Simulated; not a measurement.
# GdP: fixed spin moment, part 2 of 4

Aim: map the energy of GdP against its total spin moment, held by a constraint, beside free and non-magnetic runs and runs in a field. The runs shown use PAW, LAPW and crystal datasets.

DFT PBE; a Materials Project cell. «Crystal datasets» are all-electron PAW datasets made for this crystal. Earlier steps stand in the parts before.

### Step 3. Free moments, LAPW

input.yaml

```yaml
crystal:
  lattice:
    - [0.0, 2.8699375197, 2.8699375197]
    - [2.8699375197, 0.0, 2.8699375197]
    - [2.8699375197, 2.8699375197, 0.0]
  atoms:
    - { symbol: Gd, position: [0.0, 0.0, 0.0], spin: 6.9 }
    - { symbol: P, position: [0.5, 0.5, 0.5] }
magnetization:
  spin_polarized: true
kpoints:
  mp_grid: { grid: [9, 9, 9] }
scf:
  occupations: { method: fermi_dirac, width: 0.05 }
hamiltonian:
  xc: pbe
  pseudopotentials: { kind: all_electron, lapw: { basis_error: 0.001 } }
output:
  forces: true
  stress: true
  eigenvalues: false
  populations: true
  dos: { projected: true, de: 0.1, e_range: [-8, 5] }
```

Run with:

```sh
$ dft run input.yaml --threads 1 --pin off --max-ram 3072MiB --backend cpu --events-out ev --progress --plain --runs-dir out
```

Log:

```text
settings of this run that can trade accuracy for cost: output.eigenvalues: false. Do not mix this run's numbers with those of runs without the same settings; the input reference describes each key
Gd: projections on atomic orbitals take those of the free atom 1s2 2s2 2p6 3s2 3p6 3d10 4s2 4p6 4d10 4f7 5s2 5p6 5d1 6s2, of charge +0.00 (hamiltonian.pseudopotentials.projection_atoms)
P: projections on atomic orbitals take those of the free atom 1s2 2s2 2p6 3s2 3p3, of charge +0.00 (hamiltonian.pseudopotentials.projection_atoms)
LAPW: plane waves up to 7.046 Å⁻¹, error target 1.0e-3 eV per atom; small_component_spin mean_spin; P in spheres of 1.213 Å, 13 of its electrons in bands, Dirac shells []; Gd in spheres of 1.657 Å, 34 of its electrons in bands, Dirac shells []
Engine: dft
Pseudopotentials: kind: all_electron
Pseudopotential: Gd, LAPW, valence charge 34, Koelling and Harmon's equation, gaussian nucleus
Pseudopotential: P, LAPW, valence charge 13, Koelling and Harmon's equation, gaussian nucleus
Functional definition: PBE
  parameter kappa = 0.804
  parameter beta = 0.06672455060314922
  exchange = pbe_x(kappa = kappa, mu = beta*pi^2/3)
  correlation = pbe_c(beta = beta)
Crystal: 2 atoms, lattice volume = 47.277 Å³
Basis set: ecut = 189.16074326770251 eV, 283 PW (Γ), exchange–correlation at level 2
Bands: 33, of which v1, the nominal top of the filled ones, is band 24 counted from 1 (23 counted from 0)
Symmetry: 48 space group operations
Space group: Fm-3m (ITA 225), of the structure as read, at distance tolerance 3.6e-5 Å
Magnetic group: BNS 225.116 (UNI 1618), of the structure as read, at distance tolerance 3.6e-5 Å
k-points: 35 of 729
Non-local potential: Gd, projectors of the file, none
Non-local potential: P, projectors of the file, none
Initial density: superposition of atomic densities (chi_scale 0.1, normalization cell, long waves kept (reshape's long-wave potential 0.00 eV rms))
Starting moments: Σ|m| = 6.9 μB on 1 of 2 sites
Initial wavefunctions: plane waves of lowest kinetic energy (no species holds an atomic orbital)
Functional: x = pbe(κ = 0.804, μ = 0.2195149727645171), c = pbe(β = 0.06672455060314922)
iter 1 solved again at ethr=2.67e-3 eV; its pass at ethr=1.00e-1 eV (dr2=1.26e0 eV) is discarded
SCF iter   1: F=—  HF=-316005.674607 eV  |F-HF|=—  |Δ(HF+E_count)|=         —  Δρ=1.94e-2 (↑1.61e-2 ↓1.94e-2)  dr2=1.26e0  dr2_m=1.28e-3  M=7.000 μB ∫|m|=7.114 μB  β_m=0.30  ethr=2.67e-3  ⟨swp⟩=2.0  Hψ=14212  notcnv=0
Mixer restart at iter 1: flushing history
preconditioner: auto → none  [insulator: Δε(μ)=0.209 eV  Ē_g=12.377 eV  σ=0.050 eV  W_gap=0.70  n_scr=14 (ndim 8)  ℏωp=24.7 eV  f_vac=0.000  D(μ)=0.08/eV (n_scr^D=0)  ε∞_Penn≈5.0]
SCF iter   2: F=—  HF=-316005.384808 eV  |F-HF|=—  |Δ(HF+E_count)|=   2.90e-1  Δρ=7.74e-3 (↑5.46e-3 ↓7.74e-3)  dr2=1.29e-1  dr2_m=1.11e-3  M=6.990 μB ∫|m|=7.138 μB  β_m=0.36  ethr=2.67e-3  ⟨swp⟩=2.1  Hψ=6934  notcnv=0
SCF iter   3: F=—  HF=-316005.445736 eV  |F-HF|=—  |Δ(HF+E_count)|=   6.09e-2  Δρ=3.37e-3 (↑2.57e-3 ↓3.37e-3)  dr2=1.51e-2  dr2_m=4.20e-4  M=6.986 μB ∫|m|=7.146 μB  β_m=0.47  ethr=2.75e-4  ⟨swp⟩=2.0  Hψ=7050  notcnv=0
iter 4 solved again at ethr=2.75e-6 eV; its pass at ethr=3.22e-5 eV (dr2=1.29e-3 eV) is discarded
SCF iter   4: F=—  HF=-316005.493003 eV  |F-HF|=—  |Δ(HF+E_count)|=         —  Δρ=1.11e-3 (↑9.00e-4 ↓1.11e-3)  dr2=1.29e-3  dr2_m=6.07e-5  M=6.985 μB ∫|m|=7.147 μB  β_m=0.52  ethr=2.75e-6  ⟨swp⟩=2.0  Hψ=11153  notcnv=0
the basis was enlarged: its passes take 5.9 MiB over the memory plan, 2 of 2 planned eigensolver slots
SCF iter   5: F=—  HF=-316005.510439 eV  |F-HF|=—  |Δ(HF+E_count)|=   1.74e-2  Δρ=3.03e-4 (↑1.84e-4 ↓3.03e-4)  dr2=6.95e-5  dr2_m=1.17e-5  M=6.985 μB ∫|m|=7.145 μB  β_m=0.76  ethr=2.75e-6  ⟨swp⟩=3.0  Hψ=6783  notcnv=0
SCF iter   6: F=—  HF=-316005.515271 eV  |F-HF|=—  |Δ(HF+E_count)|=   4.83e-3  Δρ=1.10e-4 (↑2.07e-5 ↓1.10e-4)  dr2=1.00e-5  dr2_m=1.10e-6  M=6.986 μB ∫|m|=7.141 μB  β_m=0.74  ethr=1.48e-7  ⟨swp⟩=3.0  Hψ=7016  notcnv=0
SCF iter   7: F=—  HF=-316005.515676 eV  |F-HF|=—  |Δ(HF+E_count)|=   4.05e-4  Δρ=2.84e-5 (↑1.91e-5 ↓2.84e-5)  dr2=4.90e-7  dr2_m=1.59e-7  M=6.986 μB ∫|m|=7.139 μB  β_m=0.87  ethr=2.14e-8  ⟨swp⟩=3.0  Hψ=7004  notcnv=0
SCF iter   8: F=—  HF=-316005.515680 eV  |F-HF|=—  |Δ(HF+E_count)|=   3.66e-6  Δρ=8.38e-6 (↑8.38e-6 ↓5.34e-6)  dr2=8.91e-9  dr2_m=2.00e-8  M=6.986 μB ∫|m|=7.138 μB  β_m=0.93  ethr=1.04e-9  ⟨swp⟩=3.0  Hψ=6671  notcnv=0
SCF iter   9: F=—  HF=-316005.515680 eV  |F-HF|=—  |Δ(HF+E_count)|=   1.12e-7  Δρ=1.35e-6 (↑1.25e-6 ↓1.35e-6)  dr2=2.19e-10  dr2_m=6.86e-10  M=6.986 μB ∫|m|=7.138 μB  β_m=0.97  ethr=1.90e-11  ⟨swp⟩=3.0  Hψ=6892  notcnv=0
SCF iter  10: F=-316005.515680 eV  HF=-316005.515680 eV  |F-HF|=7.57e-10  |Δ(HF+E_count)|=   1.06e-8  Δρ=2.67e-7 (↑7.16e-8 ↓2.67e-7)  dr2=7.69e-11  dr2_m=7.39e-12  M=6.986 μB ∫|m|=7.138 μB  ethr=5.80e-12 (applied; sched 1.00e-12)  ⟨swp⟩=3.0  Hψ=6707  notcnv=0
SCF 1 converged in 10 iterations: F = -316005.515680 eV  dr2 = 7.69e-11
SCF converged after 10 iterations
Magnetization: 6.9860 μB (26.9930 up, 20.0070 down)
Absolute magnetization: 7.1381 μB (∫|ρ↑−ρ↓|)
Spin contamination: 0.0291 ħ² per cell (⟨S²⟩ above its minimum at these occupations)
Per-site moments (μB) at R_I (Å): [(7.010862200924901, 1.6569862081342246), (-0.07006029354230225, 1.212951268800374)]
Free energy (F): -316005.515680 eV
Harris-Foulkes:  -316005.515680 eV  (|F-HF|=7.57e-10)
Internal energy: -316005.514579 eV  (E = F + TS)
E sigma→0 (E₀):  -316005.515129 eV
Entropy (-TS):   -0.001101 eV (-0.550 meV/atom)
Fermi energy:    12.754018 eV
--- Per-component energies (eV) ---
  E_band       = -3717.113640
  E_kinetic    = 342717.548538
  E_xc         = -7437.651520
  E_electrostatic = -651285.411597  (all electrons and nuclei)
  E_smearing   = -0.001101  (= −TS)
  E_closure    = 0.000000  (closes the sum)
  E_atoms      = -315982.803077  (free atoms, spherical and without spin; not in F)
  Σ components = -316005.515680   (vs F -316005.515680, Δ=0.00e0)
  Basis errors (estimates in eV, not in F): energy 3.7e-4 per atom: plane waves 3.1e-4 (1.7e-4 summed), levels above the bands 2.7e-75, relativity 1.3e-7, radial functions 5.5e-5, core shells 3.7e-8; eigenvalues (radial functions only) 2.0e-6; not estimated: angular momenta, meshes, grids; target (lapw.basis_error) 1.0e-3; muffin-tin radii P 1.213 Å, Gd 1.657 Å
--- Forces (eV/Å), atoms counted from 1 ---
  atom   1  Gd    -0.00000000     0.00000000     0.00000000
  atom   2  P      0.00000000     0.00000000    -0.00000000
  max |Σ_I F_I| component: 1.00e-30 eV/Å
--- Stress (GPa, compression-positive) ---
       -0.297811      -0.000000       0.000000
       -0.000000      -0.297811       0.000000
        0.000000       0.000000      -0.297811
  P = ⅓ Tr σ = -0.2978 GPa (-2.978 kbar)
--- Band table (eV; the first three rows and the last of 70) ---
  k-point 0 ↑: bands = ["-258.6010", "-258.6010", "-258.6010", "-154.1735", "-130.1440", "-130.1440", "-130.1440", "-130.1044", "-130.1044", "-104.6429", "-104.6429", "-104.6429", "-31.7475", "-9.0644", "-9.0644", "-9.0644", "2.5417", "8.6226", "8.6226", "8.6226", "8.6779", "8.7596", "8.7596", "8.7596", "13.4438", "13.4438", "13.4438", "14.0972", "14.0972", "14.0972", "14.8660", "14.8660", "16.8875"]
  k-point 1 ↑: bands = ["-258.6010", "-258.6010", "-258.6010", "-154.1735", "-130.1440", "-130.1440", "-130.1440", "-130.1044", "-130.1044", "-104.6429", "-104.6429", "-104.6429", "-31.7459", "-9.0997", "-9.0677", "-9.0677", "2.6974", "8.6161", "8.6326", "8.6326", "8.6819", "8.7523", "8.7523", "8.7599", "12.3660", "12.6815", "12.6815", "14.3750", "14.3750", "14.5468", "15.7913", "15.7913", "17.6285"]
  k-point 2 ↑: bands = ["-258.6010", "-258.6010", "-258.6010", "-154.1735", "-130.1440", "-130.1440", "-130.1440", "-130.1044", "-130.1044", "-104.6430", "-104.6429", "-104.6429", "-31.7418", "-9.1872", "-9.0762", "-9.0762", "3.1212", "8.6003", "8.6613", "8.6613", "8.6922", "8.7352", "8.7352", "8.7606", "10.9102", "11.7622", "11.7622", "14.9170", "14.9752", "14.9752", "17.3845", "17.3845", "18.9901"]
  k-point 34 ↓: bands = ["-252.6336", "-252.6336", "-252.6336", "-154.1888", "-124.2198", "-124.2198", "-124.2198", "-124.2172", "-124.2172", "-104.6631", "-104.6631", "-104.6631", "-28.6550", "-7.0716", "-7.0206", "-6.9487", "3.8238", "10.3869", "11.0126", "11.0329", "13.7480", "13.8172", "13.9180", "13.9182", "13.9528", "13.9718", "14.0634", "15.9510", "16.7265", "17.6896", "18.8372", "19.0208", "22.0480"]
--- Löwdin populations: 2 sites ---
  site symbol       q [e]    m [muB]
     0     Gd     63.5319     7.0960
     1      P     15.4313    -0.1131
  spilling = 0.000466 (of n_electrons = 79.000000)
settings of this run that can trade accuracy for cost: output.eigenvalues: false. Do not mix this run's numbers with those of runs without the same settings; the input reference describes each key
```

Wall time 21 s (1 thread of Arm Neoverse V2, shared host); peak memory 0.42 GiB.

Result: total moment 6.99 μB; site moments Gd1 7.01, P2 -0.07 μB; pressure -0.30 GPa; no gap.

States per cell, counted by energy window (eV from the Fermi level, on a grid of 0.10 eV):

| from | to | up | down | Gd 4f | P 3p | Gd 5d |
| --- | --- | --- | --- | --- | --- | --- |
| -5 | -4 | 2.38 | 0.00 | 2.27 | 0.08 | 0.02 |
| -4 | -3 | 4.99 | 0.30 | 4.66 | 0.36 | 0.17 |
| -3 | -2 | 0.62 | 0.64 | 0.03 | 0.80 | 0.25 |
| -2 | -1 | 1.62 | 1.75 | 0.08 | 2.13 | 1.06 |
| -1 | 0 | 0.37 | 0.32 | 0.05 | 0.46 | 0.17 |
| 0 | 1 | 0.14 | 0.53 | 0.34 | 0.06 | 0.25 |
| 1 | 2 | 0.37 | 6.59 | 6.31 | 0.12 | 0.45 |
| 2 | 3 | 0.66 | 0.50 | 0.12 | 0.14 | 0.79 |

### Step 4. No spin polarisation, PAW

input.yaml

```yaml
crystal:
  lattice:
    - [0.0, 2.8699375197, 2.8699375197]
    - [2.8699375197, 0.0, 2.8699375197]
    - [2.8699375197, 2.8699375197, 0.0]
  atoms:
    - { symbol: Gd, position: [0.0, 0.0, 0.0] }
    - { symbol: P, position: [0.5, 0.5, 0.5] }
kpoints:
  mp_grid: { grid: [9, 9, 9] }
scf:
  occupations: { method: fermi_dirac, width: 0.05 }
hamiltonian:
  xc: pbe
  pseudopotentials: { kind: paw }
output:
  forces: true
  stress: true
  eigenvalues: true
  populations: true
  dos: { projected: true, de: 0.1, e_range: [-8, 5] }
  write_density: true
  write_potential: true
  elf: true
  volumetric_format: npy
```

Run with:

```sh
$ dft run input.yaml --threads 1 --pin off --max-ram 3072MiB --backend cpu --events-out ev --progress --plain --runs-dir out
```

Log, shortened:

```text
Gd: projections on atomic orbitals take those of the free atom [Kr 4d10] 4f7 5s2 5p6 5d1 6s2, of charge +0.00 (hamiltonian.pseudopotentials.projection_atoms); the dataset's partial waves leave at most 2.5e-4 of an orbital's norm unspanned inside its sphere
band count auto-derived: 18 (N_el = 23.0; filled up to band 12; 16 by the electrons, moments and atoms)
[...]
[... 1 set-up line as earlier in the session ...]
[...]
       -0.000000       0.000000      -1.817201
  P = ⅓ Tr σ = -1.8172 GPa (-18.172 kbar)
--- Band table (eV; the first three rows and the last of 35) ---
  k-point 0: bands = ["-31.2216", "-9.0622", "-9.0622", "-9.0622", "0.5424", "9.8552", "9.8552", "9.8552", "10.4922", "10.4922", "10.4922", "10.5208", "11.9940", "11.9940", "11.9940", "12.7735", "12.7735", "12.7735"]
[...]
--- Löwdin populations: 2 sites ---
  site symbol       q [e]
     0     Gd     17.6759
     1      P      5.2701
  spilling = 0.002344 (of n_electrons = 23.000000)
```

It took 3.4 s on 1 thread of Arm Neoverse V2, shared host; peak memory 0.33 GiB.

Read from it: pressure -1.82 GPa; no gap.

The fields are shown in the conventional cell of this run's space group, carried over from its grid by interpolation.

Density in a lattice plane of the grid's cell (edges 5.74 and 5.74 Å, at 0.000 of the third edge), which holds Gd and P.

Values in e/Å³, 12 rows by 12 columns:
```
 7.34  3.80  0.54  0.20  0.40  0.67  0.52  0.67  0.40  0.20  0.54  3.80
 0.90  0.54  0.15  0.11  0.21  0.40  0.52  0.40  0.21  0.11  0.15  0.54
 0.27  0.20  0.11  0.08  0.11  0.20  0.27  0.20  0.11  0.08  0.11  0.20
 0.52  0.40  0.21  0.11  0.15  0.54  0.90  0.54  0.15  0.11  0.21  0.40
 0.52  0.67  0.40  0.20  0.54  3.80  7.34  3.80  0.54  0.20  0.40  0.67
 0.04  0.52  0.52  0.27  0.90  7.34 14.12  7.34  0.90  0.27  0.52  0.52
 0.52  0.67  0.40  0.20  0.54  3.80  7.34  3.80  0.54  0.20  0.40  0.67
 0.52  0.40  0.21  0.11  0.15  0.54  0.90  0.54  0.15  0.11  0.21  0.40
 0.27  0.20  0.11  0.08  0.11  0.20  0.27  0.20  0.11  0.08  0.11  0.20
 0.90  0.54  0.15  0.11  0.21  0.40  0.52  0.40  0.21  0.11  0.15  0.54
 7.34  3.80  0.54  0.20  0.40  0.67  0.52  0.67  0.40  0.20  0.54  3.80
14.12  7.34  0.90  0.27  0.52  0.52  0.04  0.52  0.52  0.27  0.90  7.34
```
Columns run along the first of these edges and rows up along the second, over one cell in 12 and 12 even steps from the bottom left corner. Atoms in the plane (fractional): Gd at (0.00, 0.00), Gd at (0.50, 0.50), P at (0.00, 0.50), P at (0.50, 0.00).

ELF in the same plane.

Values, 12 rows by 12 columns:
```
0.78 0.83 0.41 0.26 0.81 0.71 0.32 0.71 0.81 0.26 0.41 0.83
0.53 0.41 0.09 0.20 0.69 0.81 0.83 0.81 0.69 0.20 0.09 0.41
0.29 0.26 0.20 0.14 0.20 0.26 0.29 0.26 0.20 0.14 0.20 0.26
0.83 0.81 0.69 0.20 0.09 0.41 0.53 0.41 0.09 0.20 0.69 0.81
0.32 0.71 0.81 0.26 0.41 0.83 0.78 0.83 0.41 0.26 0.81 0.71
0.04 0.32 0.83 0.29 0.53 0.78 0.08 0.78 0.53 0.29 0.83 0.32
0.32 0.71 0.81 0.26 0.41 0.83 0.78 0.83 0.41 0.26 0.81 0.71
0.83 0.81 0.69 0.20 0.09 0.41 0.53 0.41 0.09 0.20 0.69 0.81
0.29 0.26 0.20 0.14 0.20 0.26 0.29 0.26 0.20 0.14 0.20 0.26
0.53 0.41 0.09 0.20 0.69 0.81 0.83 0.81 0.69 0.20 0.09 0.41
0.78 0.83 0.41 0.26 0.81 0.71 0.32 0.71 0.81 0.26 0.41 0.83
0.08 0.78 0.53 0.29 0.83 0.32 0.04 0.32 0.83 0.29 0.53 0.78
```
Columns run along the first of these edges and rows up along the second, over one cell in 12 and 12 even steps from the bottom left corner. Atoms in the plane (fractional): Gd at (0.00, 0.00), Gd at (0.50, 0.50), P at (0.00, 0.50), P at (0.50, 0.00).

Both are smooth fields of the valence electrons: close to the nuclei they are not physical.

Maxima of ELF outside the ion cores: 0.84 in the shell around P, 0.9 Å from P.

### Step 5. No spin polarisation, LAPW

input.yaml, as its differences from that of step 4:

```diff
@@ -14,3 +14,3 @@
   xc: pbe
-  pseudopotentials: { kind: paw }
+  pseudopotentials: { kind: all_electron, lapw: { basis_error: 0.001 } }
 output:
@@ -18,8 +18,4 @@
   stress: true
-  eigenvalues: true
+  eigenvalues: false
   populations: true
   dos: { projected: true, de: 0.1, e_range: [-8, 5] }
-  write_density: true
-  write_potential: true
-  elf: true
-  volumetric_format: npy
```

Run with:

```sh
$ dft run input.yaml --threads 1 --pin off --max-ram 3072MiB --backend cpu --events-out ev --progress --plain --runs-dir out
```

Log, shortened:

```text
settings of this run that can trade accuracy for cost: output.eigenvalues: false. Do not mix this run's numbers with those of runs without the same settings; the input reference describes each key
Gd: projections on atomic orbitals take those of the free atom 1s2 2s2 2p6 3s2 3p6 3d10 4s2 4p6 4d10 4f7 5s2 5p6 5d1 6s2, of charge +0.00 (hamiltonian.pseudopotentials.projection_atoms)
[...]
        0.000000      -0.000000      -1.812200
  P = ⅓ Tr σ = -1.8122 GPa (-18.122 kbar)
--- Band table (eV; the first three rows and the last of 35) ---
[...]
--- Löwdin populations: 2 sites ---
  site symbol       q [e]
     0     Gd     63.6151
     1      P     15.3319
  spilling = 0.000670 (of n_electrons = 79.000000)
settings of this run that can trade accuracy for cost: output.eigenvalues: false. Do not mix this run's numbers with those of runs without the same settings; the input reference describes each key
```

It took 15 s on 1 thread of Arm Neoverse V2, shared host; peak memory 0.3 GiB.

Result: pressure -1.81 GPa; no gap.

[end of part 2 of 4]
